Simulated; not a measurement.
**MgB2 (P6/mmm): from the first guess to the electronic structure**

Aim: bring MgB2 (P6/mmm) to zero pressure, then compute its bands, density of states and charges.

Computed with an electronic-structure code (DFT PBE, scalar-relativistic, plane waves, PAW, unless a step's input says otherwise).

### Step 1. The starting structure

It takes space group P6/mmm (No. 191, hexagonal). The conventional cell has a = 3.085 Å, b = 3.085 Å, c = 3.523 Å, α = 90.00°, β = 90.00°, γ = 120.00°. Around Mg (site symmetry 6/mmm) lie 12 B at 2.51 Å. B (site symmetry -6m2) has 3 B at 1.78 Å and 6 Mg at 2.51 Å as nearest neighbours.

Coordinates:

```xyz
3
Lattice="3.0850 0.0000 0.0000 -1.5425 2.6717 0.0000 0.0000 0.0000 3.5230" Properties=species:S:1:pos:R:3 pbc="T T T"
Mg    0.0000    0.0000    0.0000
B     0.0000    1.7811    1.7615
B     1.5425    0.8906    1.7615
```

### Step 2. Full relaxation

input.yaml

```yaml
crystal:
  lattice:
    - [3.085, 0.0, 0.0]
    - [-1.5425, 2.6716883707, 0.0]
    - [0.0, 0.0, 3.523]
  atoms:
    - { symbol: Mg, position: [0.0, 0.0, 0.0] }
    - { symbol: B, position: [0.3333333333, 0.6666666667, 0.5] }
    - { symbol: B, position: [0.6666666667, 0.3333333333, 0.5] }
basis:
  ecutwfc: 420
  ecutrho_ratio: 4
kpoints:
  mp_grid: { grid: [14, 14, 12] }
hamiltonian:
  xc: pbe
scf:
  occupations: { method: gaussian, width: 0.05 }
output:
  forces: true
  stress: true
  eigenvalues: true
relax:
  f_tol: 0.01
  max_steps: 60
  cell: { stress_tol: 0.04 }
```

Launch:

```sh
dft run input.yaml --threads 1 --pin off --max-ram 2560MiB --backend cpu --events-out ev --progress --plain --runs-dir out
```

Further steps of the session: A single point with the electronic structure.

Q: Predict the outcome of this session. Wanted: space group; conventional cell; volume; pressure; gap; states at the Fermi level; Bader charges.

**Answer**, as computed:

```
                 quantity                                                                       value
              space group                                                            P6/mmm (No. 191)
        conventional cell  a = 3.077 Å, b = 3.077 Å, c = 3.520 Å, α = 90.00°, β = 90.00°, γ = 120.00°
                   volume                                                               9.619 Å³/atom
                 pressure                                                                    0.00 GPa
                      gap                                                                none (metal)
states at the Fermi level                                                        0.70 per eV per cell
            Bader charges                                                         Mg +1.63; B -0.82 e
```

In words: Over the one relaxation shown the cell moved from 9.68 to 9.62 Å³/atom, a change of -0.6 %, where the pressure is zero within 0.01 GPa. Bands cross the Fermi level, so it is a metal at this level; the largest share of the states at the Fermi level is B 2p (95 % of the projected weight). The Bader partition leaves Mg most positive, at +1.63 e. A measured lattice constant a of MgB2 is 3.085 Å (“MgB2 single crystals: high pressure growth and anisotropic properties”, 2002, arxiv:cond-mat/0207263); the calculated 3.077 Å misses it by -0.3 %. 3 values of this kind are on record (3.085 to 3.0863 Å); this one was drawn at random among those near their median, those with a stated uncertainty first. The calculation is for 0 K without zero-point motion. A measured lattice constant c of MgB2 is 3.518 Å (“Single crystal growth of MgB2 and thermodynamics of Mg-B-N system at high pressure”, 2003, arxiv:cond-mat/0301051); the calculated 3.520 Å misses it by 0.0 %. 4 values of this kind are on record (3.518 to 3.524 Å); this one was drawn at random among those near their median, those with a stated uncertainty first.

**Sources of the measured values.**

From “MgB2 single crystals: high pressure growth and anisotropic properties”, 2002, arxiv:cond-mat/0207263, for a bulk crystal of MgB2: lattice constant a 3.085 ± 0.001 Å.

From “Single crystal growth of MgB2 and thermodynamics of Mg-B-N system at high pressure”, 2003, arxiv:cond-mat/0301051, for a bulk crystal of MgB2: lattice constant c 3.518 ± 0.002 Å.

Wall time of the runs with 3 atoms in the input: PBE cell relaxation, 14 s; PBE single point, 23 s. They ran on one thread of Intel Xeon Platinum 8488C (Sapphire Rapids). This isn't a like-for-like benchmark. The hosts were shared with other jobs. The program was a development build.
